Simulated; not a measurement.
# SiO2: relaxing cell and atoms and relaxing the atoms

The task, for SiO2: 4 runs in a chain (relaxing cell and atoms and relaxing the atoms).

Program: an electronic-structure code. Level of theory: DFT PBEsol, scalar-relativistic, plane waves, PAW. These are calculated values, not measurements.

### Step 1. The starting structure

It takes space group P3_221 (No. 154, trigonal). Conventional cell: a = 4.916 Å, b = 4.916 Å, c = 5.408 Å, α = 90.00°, β = 90.00°, γ = 120.00°. Si (site symmetry 2) is surrounded by 4 O at 1.61 Å. O (site symmetry 1) is surrounded by 2 Si at 1.61 Å.

Structure file:

```
CELL_PARAMETERS angstrom
4.91636 0.00000 0.00000
-2.45818 4.25769 0.00000
0.00000 0.00000 5.40840
ATOMIC_POSITIONS crystal
Si 0.46973 0.00000 0.66667
Si 0.00000 0.46973 0.33333
Si 0.53027 0.53027 0.00000
O 0.41354 0.26758 0.78558
O 0.73242 0.14596 0.45225
O 0.85404 0.58646 0.11891
O 0.26758 0.41354 0.21442
O 0.14596 0.73242 0.54775
O 0.58646 0.85404 0.88109
```

The structure rests on an entry of the Crystallography Open Database; cell or positions may have been set otherwise for this series.

### Step 2. Relaxing cell and atoms: SiO2, no spin

Input file input.yaml:

```yaml
crystal:
  lattice:
    - [4.91636, 0.0, 0.0]
    - [-2.45818, 4.2576926541, 0.0]
    - [0.0, 0.0, 5.4084]
  atoms:
    - { symbol: Si, position: [0.46973, 0.0, 0.6666666667] }
    - { symbol: Si, position: [0.0, 0.46973, 0.3333333333] }
    - { symbol: Si, position: [0.53027, 0.53027, 0.0] }
    - { symbol: O, position: [0.41354, 0.26758, 0.78558] }
    - { symbol: O, position: [0.73242, 0.14596, 0.4522466667] }
    - { symbol: O, position: [0.85404, 0.58646, 0.1189133333] }
    - { symbol: O, position: [0.26758, 0.41354, 0.21442] }
    - { symbol: O, position: [0.14596, 0.73242, 0.5477533333] }
    - { symbol: O, position: [0.58646, 0.85404, 0.8810866667] }
scf:
  occupations: { method: fixed }
output:
  forces: true
  stress: true
  eigenvalues: true
  write_density: true
  write_potential: true
  elf: true
  volumetric_format: npy
kpoints:
  mp_grid: { grid: [5, 5, 4] }
hamiltonian:
  xc: pbesol
relax:
  f_tol: 0.003
  max_steps: 80
  cell: { stress_tol: 0.03 }
```

Started as:

```bash
$ dft run input.yaml --threads 4 --pin off --max-ram 16384MiB --backend cpu --events-out ev --progress --plain --runs-dir out
```

Log:

```text
Warning: RAYON_NUM_THREADS=4 ignored (pool sized by the plan → 4); use --threads N
Engine: dft, x86_64-unknown-linux-gnu
Pseudopotentials: kind: paw
Pseudopotential: Si, paw, valence charge 4, recommended cutoff 420 eV (normal), Si.paw
Pseudopotential: O, paw, valence charge 6, recommended cutoff 420 eV (normal), O.paw
Functional definition: PBEsol
  exchange = pbesol_x
  correlation = pbesol_c
Crystal: 9 atoms, lattice volume = 113.211 Å³
Basis set: ecut = 420 eV, 2209 PW (Γ), exchange–correlation on 72×72×80 points (8 copies of the dense FFT grid, shifted against one another)
Bands: 33, of which v1, the nominal top of the filled ones, is band 24 counted from 1 (23 counted from 0)
Symmetry: 6 space group operations
Space group: P3221 (ITA 154), of the structure as read, at distance tolerance 4.8e-5 Å
k-points: 17 of 100 (time reversal used)
Non-local potential: Si, projectors of the file, l = 0: 2, l = 1: 2, l = 2: 2
Non-local potential: O, projectors of the file, l = 0: 2, l = 1: 2, l = 2: 1
PAW form: soft (Blöchl's): semilocal exchange-correlation on the pseudo side does not see the compensation charge
PAW frozen core: Si, regenerated for the run's functional, and the local potential with it (the file was generated under x = pbe(κ = 0.804, μ = 0.2195149727645171), c = pbe(β = 0.06672455060314922))
PAW frozen core: O, regenerated for the run's functional, and the local potential with it (the file was generated under x = pbe(κ = 0.804, μ = 0.2195149727645171), c = pbe(β = 0.06672455060314922))
PAW one-centre angular grid: Si, 110 points (default); XC on 64 Gauss nodes
PAW one-centre angular grid: O, 110 points (default); XC on 64 Gauss nodes
Initial density: superposition of atomic densities (neutral atoms: chi_scale 0, normalization atom), corrected by the library's trained network
Initial wavefunctions: pseudopotential atomic-orbital guess
Functional: x = pbesol(κ = 0.804, μ = 0.12345679012345678), c = pbesol(β = 0.046)
SCF iter   1: F=—  HF=-5239.848802 eV  |F-HF|=—  |Δ(HF+E_count)|=         —  Δρ=1.22e-2  dr2=1.28e-1  ethr=1.77e-3  ⟨swp⟩=4.9  Hψ=2568  notcnv=0  defer=103
preconditioner: auto → Resta (q_TF=auto, 2.365 Å⁻¹)  ε∞=3.1  [insulator: Δε(μ)=5.765 eV  Ē_g=16.806 eV  n_scr=22 (ndim 8)  ℏωp=24.2 eV  f_vac=0.113  ε∞_Penn≈3.1]
SCF iter   2: F=—  HF=-5239.812128 eV  |F-HF|=—  |Δ(HF+E_count)|=   3.67e-2  Δρ=1.67e-3  dr2=1.18e-3  ethr=2.67e-4  ⟨swp⟩=2.0  Hψ=998  notcnv=0  defer=118
SCF iter   3: F=—  HF=-5239.812482 eV  |F-HF|=—  |Δ(HF+E_count)|=   3.54e-4  Δρ=7.77e-4  dr2=4.40e-4  ethr=2.45e-6  ⟨swp⟩=2.0  Hψ=859  notcnv=0  defer=118
SCF iter   4: F=—  HF=-5239.812723 eV  |F-HF|=—  |Δ(HF+E_count)|=   2.40e-4  Δρ=1.72e-4  dr2=3.02e-5  ethr=9.17e-7  ⟨swp⟩=2.4  Hψ=788  notcnv=0  defer=118
SCF iter   5: F=—  HF=-5239.812747 eV  |F-HF|=—  |Δ(HF+E_count)|=   2.39e-5  Δρ=2.38e-5  dr2=9.87e-7  ethr=6.28e-8  ⟨swp⟩=3.0  Hψ=1073  notcnv=0  defer=85
SCF iter   6: F=-5239.812749 eV  HF=-5239.812749 eV  |F-HF|=4.87e-8  |Δ(HF+E_count)|=   2.25e-6  Δρ=3.57e-6  dr2=1.52e-8  ethr=2.08e-10  ⟨swp⟩=19.4  Hψ=5219  notcnv=0
SCF 1 converged in 6 iterations: F = -5239.812749 eV  dr2 = 1.52e-8
relax step   1: F+E_penalty+E_count = -5239.81274904 eV  Δ(F+E_penalty+E_count) = +0.000e0 eV  max|allowed force component| = 2.361e-1 eV/Å  Δτ_max = 0.0000 Å  P = +3.973 GPa  Ω = 113.211 Å³  (6 SCF iters, dr2 threshold 1.00e-7 eV, accepted)
Crystal: 9 atoms, lattice volume = 114.315 Å³
Initial density: handed on by an earlier stage of this run
Initial wavefunctions: those handed on with the density
iter 1 solved again at ethr=1.13e-5 eV; its pass at ethr=3.10e-3 eV (dr2=5.45e-3 eV) is discarded
SCF iter   1: F=—  HF=-5239.829695 eV  |F-HF|=—  |Δ(HF+E_count)|=         —  Δρ=2.16e-3  dr2=4.66e-3  ethr=1.13e-5  ⟨swp⟩=1.9  Hψ=1861  notcnv=0  defer=118
preconditioner: auto → Resta (q_TF=auto, 2.361 Å⁻¹)  ε∞=3.1  [insulator: Δε(μ)=5.796 eV  Ē_g=16.784 eV  n_scr=22 (ndim 8)  ℏωp=24.1 eV  f_vac=0.113  ε∞_Penn≈3.1]
SCF iter   2: F=—  HF=-5239.828285 eV  |F-HF|=—  |Δ(HF+E_count)|=   1.41e-3  Δρ=6.87e-4  dr2=4.39e-4  ethr=9.71e-6  ⟨swp⟩=2.0  Hψ=857  notcnv=0  defer=118
SCF iter   3: F=—  HF=-5239.828178 eV  |F-HF|=—  |Δ(HF+E_count)|=   1.07e-4  Δρ=3.07e-4  dr2=1.27e-4  ethr=9.14e-7  ⟨swp⟩=1.8  Hψ=723  notcnv=0  defer=115
SCF iter   4: F=—  HF=-5239.828165 eV  |F-HF|=—  |Δ(HF+E_count)|=   1.32e-5  Δρ=5.31e-5  dr2=3.24e-6  ethr=2.65e-7  ⟨swp⟩=3.0  Hψ=992  notcnv=0  defer=118
SCF iter   5: F=-5239.828170 eV  HF=-5239.828170 eV  |F-HF|=2.43e-7  |Δ(HF+E_count)|=   5.02e-6  Δρ=8.37e-6  dr2=8.81e-8  ethr=1.87e-9  ⟨swp⟩=16.7  Hψ=5210  notcnv=0
SCF 2 converged in 5 iterations: F = -5239.828170 eV  dr2 = 8.81e-8
relax step   2: F+E_penalty+E_count = -5239.82816985 eV  Δ(F+E_penalty+E_count) = -1.542e-2 eV  max|allowed force component| = 1.417e-1 eV/Å  Δτ_max = 0.0012 Å  P = +2.039 GPa  Ω = 114.315 Å³  energy of the carried Pulay correction = -4.418e-3 eV  (5 SCF iters, dr2 threshold 9.00e-7 eV, accepted)
Crystal: 9 atoms, lattice volume = 115.460 Å³
Basis set: ecut = 420 eV, 2221 PW (Γ), exchange–correlation on 72×72×80 points (8 copies of the dense FFT grid, shifted against one another)
iter 1 solved again at ethr=1.25e-5 eV; its pass at ethr=3.10e-3 eV (dr2=6.00e-3 eV) is discarded
SCF iter   1: F=—  HF=-5239.832979 eV  |F-HF|=—  |Δ(HF+E_count)|=         —  Δρ=2.27e-3  dr2=5.19e-3  ethr=1.25e-5  ⟨swp⟩=1.9  Hψ=1861  notcnv=0  defer=118
preconditioner: auto → Resta (q_TF=auto, 2.357 Å⁻¹)  ε∞=3.1  [insulator: Δε(μ)=5.724 eV  Ē_g=16.687 eV  n_scr=22 (ndim 8)  ℏωp=23.9 eV  f_vac=0.115  ε∞_Penn≈3.1]
SCF iter   2: F=—  HF=-5239.831400 eV  |F-HF|=—  |Δ(HF+E_count)|=   1.58e-3  Δρ=7.17e-4  dr2=5.03e-4  ethr=1.08e-5  ⟨swp⟩=2.0  Hψ=863  notcnv=0  defer=118
SCF iter   3: F=—  HF=-5239.831277 eV  |F-HF|=—  |Δ(HF+E_count)|=   1.24e-4  Δρ=3.16e-4  dr2=1.43e-4  ethr=1.05e-6  ⟨swp⟩=2.0  Hψ=809  notcnv=0  defer=115
SCF iter   4: F=—  HF=-5239.831261 eV  |F-HF|=—  |Δ(HF+E_count)|=   1.58e-5  Δρ=5.48e-5  dr2=3.93e-6  ethr=2.97e-7  ⟨swp⟩=3.1  Hψ=1064  notcnv=0  defer=119
SCF iter   5: F=-5239.831267 eV  HF=-5239.831267 eV  |F-HF|=3.14e-7  |Δ(HF+E_count)|=   5.84e-6  Δρ=9.24e-6  dr2=1.09e-7  ethr=1.87e-9  ⟨swp⟩=16.8  Hψ=5222  notcnv=0
SCF 3 converged in 5 iterations: F = -5239.831267 eV  dr2 = 1.09e-7
relax step   3: F+E_penalty+E_count = -5239.83126689 eV  Δ(F+E_penalty+E_count) = -3.097e-3 eV  max|allowed force component| = 3.687e-2 eV/Å  Δτ_max = 0.0014 Å  P = +0.052 GPa  Ω = 115.460 Å³  energy of the carried Pulay correction = -8.954e-3 eV  (5 SCF iters, dr2 threshold 9.00e-7 eV, accepted)
[... 8 lines left out ...]
relax step   4: F+E_penalty+E_count = -5239.83143674 eV  Δ(F+E_penalty+E_count) = -1.698e-4 eV  max|allowed force component| = 2.691e-2 eV/Å  Δτ_max = 0.0008 Å  P = -0.021 GPa  Ω = 115.462 Å³  energy of the carried Pulay correction = -8.964e-3 eV  (4 SCF iters, dr2 threshold 8.50e-8 eV, accepted)
[... 9 lines left out ...]
relax step   5: F+E_penalty+E_count = -5239.83348389 eV  Δ(F+E_penalty+E_count) = -2.047e-3 eV  max|allowed force component| = 1.156e-3 eV/Å  Δτ_max = 0.0078 Å  P = -0.009 GPa  Ω = 115.059 Å³  energy of the carried Pulay correction = -7.371e-3 eV  (5 SCF iters, dr2 threshold 4.53e-8 eV, accepted)
[... 10 lines left out ...]
relax step   6: F+E_penalty+E_count = -5239.84130479 eV  Δ(F+E_penalty+E_count) = -7.821e-3 eV  max|allowed force component| = 1.107e-3 eV/Å  Δτ_max = 0.0000 Å  P = +0.118 GPa  Ω = 115.059 Å³  stress off target by 1.28e-1 GPa  SCF on the basis re-selected at this cell (its energy is not comparable with the rows above)  (6 SCF iters)
[... 10 lines left out ...]
relax step   7: F+E_penalty+E_count = -5239.84029837 eV  Δ(F+E_penalty+E_count) = +1.006e-3 eV  max|allowed force component| = 7.681e-4 eV/Å  Δτ_max = 0.0049 Å  P = +0.013 GPa  Ω = 115.339 Å³  energy of the carried Pulay correction = -1.125e-3 eV  (5 SCF iters, dr2 threshold 4.10e-8 eV, accepted)
iter 1 solved again at ethr=3.74e-8 eV; its pass at ethr=3.10e-3 eV (dr2=1.79e-5 eV) is discarded
SCF iter   1: F=—  HF=-5239.841561 eV  |F-HF|=—  |Δ(HF+E_count)|=         —  Δρ=4.60e-5  dr2=1.50e-7  ethr=3.74e-8  ⟨swp⟩=3.3  Hψ=4092  notcnv=0  defer=118
preconditioner: auto → Resta (q_TF=auto, 2.357 Å⁻¹)  ε∞=3.1  [insulator: Δε(μ)=5.733 eV  Ē_g=16.698 eV  n_scr=22 (ndim 8)  ℏωp=24.0 eV  f_vac=0.110  ε∞_Penn≈3.1]
SCF iter   2: F=—  HF=-5239.841585 eV  |F-HF|=—  |Δ(HF+E_count)|=   2.33e-5  Δρ=2.28e-5  dr2=4.13e-8  ethr=3.13e-10  ⟨swp⟩=2.1  Hψ=907  notcnv=0  defer=110
SCF iter   3: F=—  HF=-5239.841593 eV  |F-HF|=—  |Δ(HF+E_count)|=   8.51e-6  Δρ=5.72e-6  dr2=4.93e-9  ethr=8.60e-11  ⟨swp⟩=2.8  Hψ=1009  notcnv=0  defer=110
SCF iter   4: F=—  HF=-5239.841594 eV  |F-HF|=—  |Δ(HF+E_count)|=   4.54e-7  Δρ=5.52e-7  dr2=3.26e-10  ethr=1.03e-11  ⟨swp⟩=2.0  Hψ=824  notcnv=0  defer=110
SCF iter   5: F=-5239.841594 eV  HF=-5239.841594 eV  |F-HF|=6.37e-12  |Δ(HF+E_count)|=   3.62e-9  Δρ=1.57e-7  dr2=2.02e-11  ethr=1.00e-12  ⟨swp⟩=14.4  Hψ=4185  notcnv=0
SCF 8 converged in 5 iterations: F = -5239.841594 eV  dr2 = 2.02e-11
relax step   8: F+E_penalty+E_count = -5239.84159366 eV  Δ(F+E_penalty+E_count) = -1.295e-3 eV  max|allowed force component| = 7.660e-4 eV/Å  Δτ_max = 0.0000 Å  P = +0.022 GPa  Ω = 115.339 Å³  stress off target by 2.47e-2 GPa  SCF on the basis re-selected at this cell (its energy is not comparable with the rows above)  (5 SCF iters)
basis re-selected at this cell: Δ(F+E_penalty+E_count) = -1.295e-3 eV, ΔP = +0.009 GPa vs the last step (what re-selecting the basis moved, of the pressure what is left beyond the Pulay correction that the steps carried, after the strain that the cell walked since its last selection, with what the two solves' SCF thresholds leave and, on support functions, any second-order correction that the steps lacked; it is no measure of the basis error at this ecutwfc). This SCF's stress stands 2.47e-2 GPa from its target on what of the cell is left free (relax.cell.stress_tol is 3.00e-2 GPa) and its largest allowed force component is 7.66e-4 eV/Å (relax.f_tol is 3.00e-3 eV/Å): within both
SCF converged after 5 iterations
Free energy (F): -5239.841594 eV
Harris-Foulkes:  -5239.841594 eV  (|F-HF|=6.37e-12)
Internal energy: -5239.841594 eV  (E = F + TS)
E sigma→0 (E₀):  -5239.841594 eV
Fermi energy:    2.267691 eV
--- Per-component energies (eV) ---
  E_band       = -215.413070
  E_kinetic    = 1202.292094
  E_local      = -2959.575024  (includes V_loc(G=0)·N_el)
  E_nonlocal   = 362.863075
  E_hartree    = 1057.123670
  E_xc         = -604.457450
  E_vxc        = -705.764125  (∫ρ·V_xc dr)
  E_paw        = -2417.621928  (= ΣΔE_a)
  E_vpaw       = -229.492221  (= ΣTr[D̂ρ^β])
  E_aug_tail   = 0.015584  (compensation charges beyond the density's cutoff)
  E_ewald      = -1880.788024
  E_core_change = 0.306409  (= ΣΔE_core)
  E_smearing   = -0.000000  (= −TS)
  E_closure    = -0.000000  (closes the sum)
  Σ components = -5239.841594   (vs F -5239.841594, Δ=0.00e0)
--- Forces (eV/Å), atoms counted from 1 ---
  atom   1  Si     0.00009341     0.00000000    -0.00000000
  atom   2  Si    -0.00004671     0.00008090     0.00000000
  atom   3  Si    -0.00004671    -0.00008090    -0.00000000
  atom   4  O      0.00016846    -0.00005235     0.00076602
  atom   5  O     -0.00003889     0.00017207     0.00076602
  atom   6  O     -0.00012957    -0.00011972     0.00076602
  atom   7  O     -0.00012957     0.00011972    -0.00076602
  atom   8  O      0.00016846     0.00005235    -0.00076602
  atom   9  O     -0.00003889    -0.00017207    -0.00076602
  max |Σ_I F_I| component: 7.67e-17 eV/Å
--- Stress (GPa, compression-positive) ---
        0.024657      -0.000000       0.000000
       -0.000000       0.024657      -0.000000
        0.000000      -0.000000       0.016749
  P = ⅓ Tr σ = 0.0220 GPa (0.220 kbar)
--- Band table (eV; the first three rows and the last of 17) ---
  k-point 0: bands = ["-16.9780", "-15.4650", "-15.4650", "-14.8207", "-14.8023", "-14.8023", "-5.9254", "-5.9254", "-3.0989", "-3.0915", "-2.8962", "-2.8962", "-0.6218", "-0.6218", "-0.4051", "-0.1534", "0.8209", "0.8209", "0.8386", "1.2751", "1.2751", "1.5919", "1.9662", "1.9662", "8.0007", "11.3364", "11.3364", "11.7863", "11.7863", "12.9968", "13.6078", "14.2743", "14.6408"]
  k-point 1: bands = ["-16.8577", "-16.0171", "-15.0137", "-14.8202", "-14.8129", "-14.7897", "-6.7187", "-4.8910", "-3.3251", "-3.1914", "-3.1622", "-2.5103", "-0.7019", "-0.3851", "-0.3248", "0.0354", "0.5322", "0.7066", "0.7969", "0.8014", "1.2010", "1.7426", "2.0567", "2.1805", "8.5998", "11.1945", "11.2330", "11.2943", "12.2604", "12.8306", "13.2093", "14.1604", "14.1705"]
  k-point 2: bands = ["-16.5169", "-16.5169", "-14.8349", "-14.8182", "-14.8182", "-14.7838", "-7.0185", "-3.9305", "-3.9305", "-3.2818", "-3.2818", "-2.3028", "-0.4213", "-0.4213", "-0.3131", "0.2860", "0.2860", "0.4752", "0.4752", "0.7760", "1.0707", "2.0599", "2.0599", "2.1905", "9.9489", "9.9489", "11.0889", "11.7750", "11.7750", "12.7254", "13.6085", "13.6085", "13.7366"]
  k-point 16: bands = ["-16.4107", "-15.9150", "-15.6221", "-14.9056", "-14.8485", "-14.8459", "-5.7044", "-5.0902", "-4.2019", "-2.8819", "-2.7502", "-2.6301", "-0.9598", "-0.7109", "-0.3078", "0.2480", "0.3074", "0.5397", "1.2139", "1.2555", "1.4088", "1.4723", "1.6601", "1.9044", "10.8593", "11.5926", "11.8033", "11.9105", "12.1481", "12.5305", "12.6849", "13.1869", "13.5371"]
--- Relaxed structure (6 steps of the walk, 6 accepted, 2 SCFs on fresh bases) ---
  F+E_penalty+E_count = -5239.84159366 eV   max|allowed force component| = 7.660e-4 eV/Å   (the final SCF, on the basis selected at the relaxed cell)
  cell:  # Å, volume = 115.3393 Å³
    - [4.947609667436813, -2.312940022137419e-18, 4.487084245404987e-18]
    - [-2.4738048337184066, 4.284755660009758, -2.243542122702494e-18]
    - [4.936161394403555e-18, 6.662390330915678e-34, 5.4407142817077405]
  atoms:
    - { symbol: Si, position: [0.47030833096568064, -7.737165320986736e-21, 0.6666666666666665] }
    - { symbol: Si, position: [-8.359928888028585e-17, 0.4703083309656805, 0.33333333333333326] }
    - { symbol: Si, position: [0.5296916690343195, 0.5296916690343195, -7.204684815030704e-21] }
    - { symbol: O, position: [0.41251394133709185, 0.26701357739655224, 0.7854675761219206] }
    - { symbol: O, position: [0.7329864226034478, 0.14550036394053953, 0.4521342427885874] }
    - { symbol: O, position: [0.8544996360594606, 0.5874860586629083, 0.11880090945525389] }
    - { symbol: O, position: [0.2670135773965521, 0.4125139413370917, 0.21453242387807944] }
    - { symbol: O, position: [0.1455003639405395, 0.7329864226034477, 0.5478657572114126] }
    - { symbol: O, position: [0.5874860586629083, 0.8544996360594604, 0.8811990905447461] }
```

It took 10 s on 4 threads of AMD EPYC 7R13 (Zen 3), shared host; peak memory 0.47 GiB.

Step by step:

| step | energy from step 1 (eV/cell) | largest force component (eV/Å) | pressure (GPa) | volume (Å³) |
| --- | --- | --- | --- | --- |
| 1 | 0.0000 | 0.2361 | 3.97 | 113.21 |
| 2 | -0.0154 | 0.1417 | 2.04 | 114.31 |
| 3 | -0.0185 | 0.0369 | 0.05 | 115.46 |
| 4 | -0.0187 | 0.0269 | -0.02 | 115.46 |
| 5 | -0.0207 | 0.0012 | -0.01 | 115.06 |
| 6 | -0.0286 | 0.0011 | 0.12 | 115.06 |
| 7 | -0.0275 | 0.0008 | 0.01 | 115.34 |
| 8 | -0.0288 | 0.0008 | 0.02 | 115.34 |

Step 1 is the start. Steps 6, 8 each repeat the geometry before them on a plane-wave basis chosen anew, so the energy can jump there without any move.

|  | before | after | change |
| --- | --- | --- | --- |
| a (Å) | 4.916 | 4.948 | +0.6 % |
| b (Å) | 4.916 | 4.948 | +0.6 % |
| c (Å) | 5.408 | 5.441 | +0.6 % |
| volume (Å³/atom) | 12.58 | 12.82 | +1.9 % |
| shortest distance (Å) | 1.607 | 1.619 | +0.7 % |
| space group (0.01 Å) | P3_221 | P3_221 | same |

The run keeps the 6 symmetry operations of the start, so it could not have lowered the symmetry.

Density in a lattice plane of the grid's cell (edges 4.95 and 5.44 Å, at 0.146 of the third edge), which holds O.

Ten even steps from '0' (0.01 e/Å³) to '9' (7.23 e/Å³):
```
0000000000000000000000
0000000000000000000000
0000001221100000000000
0000001333110000000000
0000001333210000000000
0000001121100000000000
0000000000000000000000
0000000000000011110000
0000000000000123331000
0000000000000136874100
0000000000000148985200
0000000000000136764100
0000000000000012321000
0000000000000000000000
0000000000000000000000
0000000000000000000000
0000000000000000000000
0000000000000000000000
0000000000000000000000
0000000000000000000000
```
Columns run along the first of these edges and rows up along the second, over one cell in 22 and 20 even steps from the bottom left corner. Atoms in the plane (fractional): O at (0.73, 0.45).

ELF in the same plane.

Values, 12 rows by 10 columns:
```
0.00 0.05 0.42 0.69 0.66 0.31 0.07 0.20 0.28 0.08
0.00 0.20 0.73 0.83 0.80 0.62 0.17 0.19 0.22 0.07
0.00 0.23 0.74 0.82 0.83 0.74 0.22 0.14 0.07 0.02
0.01 0.07 0.48 0.69 0.75 0.44 0.19 0.41 0.29 0.11
0.08 0.01 0.08 0.22 0.28 0.21 0.69 0.81 0.77 0.55
0.20 0.01 0.01 0.03 0.08 0.41 0.82 0.60 0.76 0.76
0.11 0.02 0.02 0.01 0.04 0.42 0.81 0.56 0.72 0.72
0.04 0.17 0.23 0.05 0.01 0.24 0.71 0.82 0.80 0.42
0.10 0.46 0.49 0.18 0.01 0.04 0.24 0.47 0.40 0.09
0.19 0.47 0.43 0.15 0.02 0.01 0.02 0.04 0.04 0.03
0.08 0.19 0.11 0.04 0.04 0.02 0.01 0.01 0.01 0.01
0.01 0.02 0.04 0.19 0.26 0.07 0.03 0.09 0.09 0.02
```
Columns run along the first of these edges and rows up along the second, over one cell in 10 and 12 even steps from the bottom left corner. Atoms in the plane (fractional): O at (0.73, 0.45).

Both are smooth fields of the valence electrons: close to the nuclei they are not physical.

Outside the cores ELF peaks at 0.86 beside O, off the lines to its neighbours, 0.6 Å from O; 0.86 on the O–Si line, 0.7 Å from O; 0.85 in the shell around O, 0.7 Å from O.

### Step 3. Relaxing the atoms

Edit input.yaml of step 2 so:

```diff
@@ -2,5 +2,5 @@
   lattice:
-    - [4.91636, 0.0, 0.0]
-    - [-2.45818, 4.2576926541, 0.0]
-    - [0.0, 0.0, 5.4084]
+    - [4.92937, 0.0, 0.0]
+    - [-2.464685, 4.2689596, 0.0]
+    - [0.0, 0.0, 5.47631]
   atoms:
@@ -21,6 +21,2 @@
   eigenvalues: true
-  write_density: true
-  write_potential: true
-  elf: true
-  volumetric_format: npy
 kpoints:
@@ -30,4 +26,3 @@
 relax:
-  f_tol: 0.003
-  max_steps: 80
-  cell: { stress_tol: 0.03 }
+  f_tol: 0.002
+  max_steps: 60
```

Started as:

```bash
$ dft run input.yaml --threads 4 --pin off --max-ram 16384MiB --backend cpu --events-out ev --progress --plain --runs-dir out
```

Log, cut to the lines that bear on the results:

```text
Warning: output.stress: scf.convergence.dr2_threshold = 4e-9 eV (the default of a walk held to its f_tol) is looser than the 9e-10 eV advised for a printed stress (1e-10 eV for each atom of the cell: 9). What an SCF threshold leaves in a stress goes as its square root, and in the free [...]
Warning: RAYON_NUM_THREADS=4 ignored (pool sized by the plan → 4); use --threads N
[...]
[... 3 set-up lines as earlier in the session ...]
[...]
    - { symbol: Si, position: [0.0, 0.470271233819981, 0.33333333333333337] }
    - { symbol: Si, position: [0.529728766180019, 0.5297287661800191, -1.4729560983263114e-20] }
    - { symbol: O, position: [0.4121999753105892, 0.2674248342850992, 0.785774584878607] }
    - { symbol: O, position: [0.7325751657149007, 0.14477514102548997, 0.4524412515452736] }
    - { symbol: O, position: [0.85522485897451, 0.5878000246894106, 0.11910791821194025] }
    - { symbol: O, position: [0.2674248342850992, 0.4121999753105892, 0.21422541512139312] }
    - { symbol: O, position: [0.14477514102548983, 0.7325751657149006, 0.5475587484547265] }
    - { symbol: O, position: [0.5878000246894107, 0.8552248589745101, 0.8808920817880599] }
```

It took 5.3 s on 4 threads of AMD EPYC 7R13 (Zen 3), shared host; peak memory 0.46 GiB.

The steps of the relaxation:

```
step  energy from step 1 (eV/cell)  largest force component (eV/Å)
   1                        0.0000                          0.2039
   2                       -0.0014                          0.1484
   3                       -0.0029                          0.0196
   4                       -0.0031                          0.0066
   5                       -0.0031                          0.0001
```

Step 1 is the start.

[end of part 1 of 2]
